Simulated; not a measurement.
**Molecular dynamics of SrLiPO4**

Input:

```yaml
accuracy: low
crystal:
  lattice:
    - [5.083725, 0.0, 0.0]
    - [-2.541863, 4.402635, 0.0]
    - [0.0, 0.0, 8.44133]
  atoms:
    - { symbol: Li, position: [0.6666667, 0.3333333, 0.174801] }
    - { symbol: Li, position: [0.3333333, 0.6666667, 0.674801] }
    - { symbol: Sr, position: [0.0, 0.0, 0.983109] }
    - { symbol: Sr, position: [0.0, 0.0, 0.483109] }
    - { symbol: P, position: [0.6666667, 0.3333333, 0.771222] }
    - { symbol: P, position: [0.3333333, 0.6666667, 0.271222] }
    - { symbol: O, position: [0.6666667, 0.3333333, 0.954699] }
    - { symbol: O, position: [0.3333333, 0.6666667, 0.454699] }
    - { symbol: O, position: [0.940994, 0.303217, 0.714939] }
    - { symbol: O, position: [0.362223, 0.059006, 0.714939] }
    - { symbol: O, position: [0.059006, 0.696783, 0.214939] }
    - { symbol: O, position: [0.696783, 0.637777, 0.714939] }
    - { symbol: O, position: [0.637777, 0.940994, 0.214939] }
    - { symbol: O, position: [0.303217, 0.362223, 0.214939] }
basis:
  ecutwfc: 420.0
kpoints:
  mp_grid: { grid: [2, 2, 1] }
hamiltonian:
  xc: pbe
scf:
  occupations: { method: fermi_dirac, width: 0.05 }
  lower_state_search: "off"
md:
  timestep: 1
  n_steps: 400
  ensemble: nve
  temperature: 3000.0
  initial_velocities: maxwell_boltzmann
  seed: 714885
```

Launched with:

```bash
$ dft run input.yaml --threads 1 --pin off --max-ram 3072MiB --backend cpu --events-out ev --progress --plain --runs-dir out
```

It starts from an unrelaxed structure (largest force component 0.22 eV/Å).

Output, in part (step lines):

```
md step     0: t =     0.00 fs  T =  3000.0 K  F+E_penalty+E_count = -13566.33624485 eV  E_kin = 5.041140 eV  conserved = -13561.29510490 eV  (8 SCF iters)
md step     1: t =     1.00 fs  T =  2973.6 K  F+E_penalty+E_count = -13566.29108363 eV  E_kin = 4.996725 eV  conserved = -13561.29435829 eV  (9 SCF iters)
md step     2: t =     2.00 fs  T =  2895.2 K  F+E_penalty+E_count = -13566.15813380 eV  E_kin = 4.864998 eV  conserved = -13561.29313552 eV  (9 SCF iters)
md step     3: t =     3.00 fs  T =  2775.5 K  F+E_penalty+E_count = -13565.95554195 eV  E_kin = 4.663937 eV  conserved = -13561.29160486 eV  (9 SCF iters)
md step     4: t =     4.00 fs  T =  2628.4 K  F+E_penalty+E_count = -13565.70673751 eV  E_kin = 4.416791 eV  conserved = -13561.28994670 eV  (9 SCF iters)
md step     5: t =     5.00 fs  T =  2469.1 K  F+E_penalty+E_count = -13565.43743317 eV  E_kin = 4.149056 eV  conserved = -13561.28837761 eV  (5 SCF iters)
md step     6: t =     6.00 fs  T =  2312.0 K  F+E_penalty+E_count = -13565.17214079 eV  E_kin = 3.885014 eV  conserved = -13561.28712634 eV  (4 SCF iters)
md step     7: t =     7.00 fs  T =  2168.7 K  F+E_penalty+E_count = -13564.93058188 eV  E_kin = 3.644221 eV  conserved = -13561.28636041 eV  (4 SCF iters)
[... lines left out ...]
md step   399: t =   399.00 fs  T =  1526.3 K  F+E_penalty+E_count = -13563.85330578 eV  E_kin = 2.564780 eV  conserved = -13561.28852609 eV  (4 SCF iters)
md step   400: t =   400.00 fs  T =  1478.6 K  F+E_penalty+E_count = -13563.77320775 eV  E_kin = 2.484667 eV  conserved = -13561.28854081 eV  (9 SCF iters)
```

The steps, from the saved trajectory:

| time (fs) | T (K) | potential energy less start (eV) | conserved less start (meV/atom) |
| --- | --- | --- | --- |
| 0.0 | 3000 | 0.000 | 0.00 |
| 13.0 | 1750 | 2.108 | 0.55 |
| 26.0 | 1821 | 1.987 | 0.38 |
| 39.0 | 1288 | 2.883 | 0.42 |
| 52.0 | 1225 | 2.989 | 0.50 |
| 65.0 | 1398 | 2.699 | 0.52 |
| 78.0 | 1455 | 2.603 | 0.53 |
| 91.0 | 1634 | 2.301 | 0.39 |
| 104.0 | 1045 | 3.294 | 0.56 |
| 117.0 | 1795 | 2.031 | 0.41 |
| 130.0 | 1503 | 2.523 | 0.51 |
| 143.0 | 1406 | 2.685 | 0.47 |
| 156.0 | 1637 | 2.296 | 0.43 |
| 169.0 | 1368 | 2.751 | 0.57 |
| 182.0 | 1867 | 1.910 | 0.47 |
| 195.0 | 1777 | 2.061 | 0.49 |
| 208.0 | 2029 | 1.636 | 0.30 |
| 221.0 | 1202 | 3.029 | 0.56 |
| 234.0 | 1665 | 2.249 | 0.40 |
| 247.0 | 961 | 3.437 | 0.69 |
| 260.0 | 1455 | 2.604 | 0.50 |
| 273.0 | 1645 | 2.282 | 0.38 |
| 286.0 | 1564 | 2.418 | 0.38 |
| 299.0 | 1556 | 2.434 | 0.51 |
| 312.0 | 1564 | 2.420 | 0.52 |
| 325.0 | 1715 | 2.165 | 0.43 |
| 338.0 | 1879 | 1.889 | 0.33 |
| 351.0 | 1390 | 2.713 | 0.58 |
| 364.0 | 1485 | 2.553 | 0.52 |
| 377.0 | 1706 | 2.180 | 0.41 |
| 390.0 | 1790 | 2.038 | 0.34 |

The run went to its last step. The conserved energy stayed within 0.69 meV per atom of its start (net change 0.47 meV per atom), so the integration is sound. The temperature averaged 0.53 of the 3000 K drawn at the start: a run that starts near a minimum puts about half its kinetic energy into the potential. A run of 0.4 ps of so small a system gives no equilibrium averages. Limits of this set-up: coarse k mesh, low accuracy level.

Mean squared displacements from the first frame to the last, about the centre of mass: Li 0.06 Å², Sr 0.14 Å², P 0.08 Å², O 0.36 Å².

Last frame:

```xyz
14
Lattice="5.0837 0.0000 0.0000 -2.5419 4.4026 0.0000 0.0000 0.0000 8.4413" Properties=species:S:1:pos:R:3
Li 2.757 1.307 1.394
Li 0.022 2.859 5.519
Sr -0.489 -0.122 8.303
Sr 0.123 0.101 3.987
P 2.519 1.585 6.421
P 0.343 2.914 2.416
O 2.275 1.611 7.985
O -0.290 2.881 3.839
O 4.222 1.526 6.445
O 1.653 0.482 5.878
O -0.798 2.375 1.537
O 1.936 2.768 5.749
O 1.035 4.252 1.971
O 1.421 1.749 2.561
```

Time of the run: 11 min on 1 thread of Arm Neoverse V1, on a shared host, peak memory 0.45 GiB.
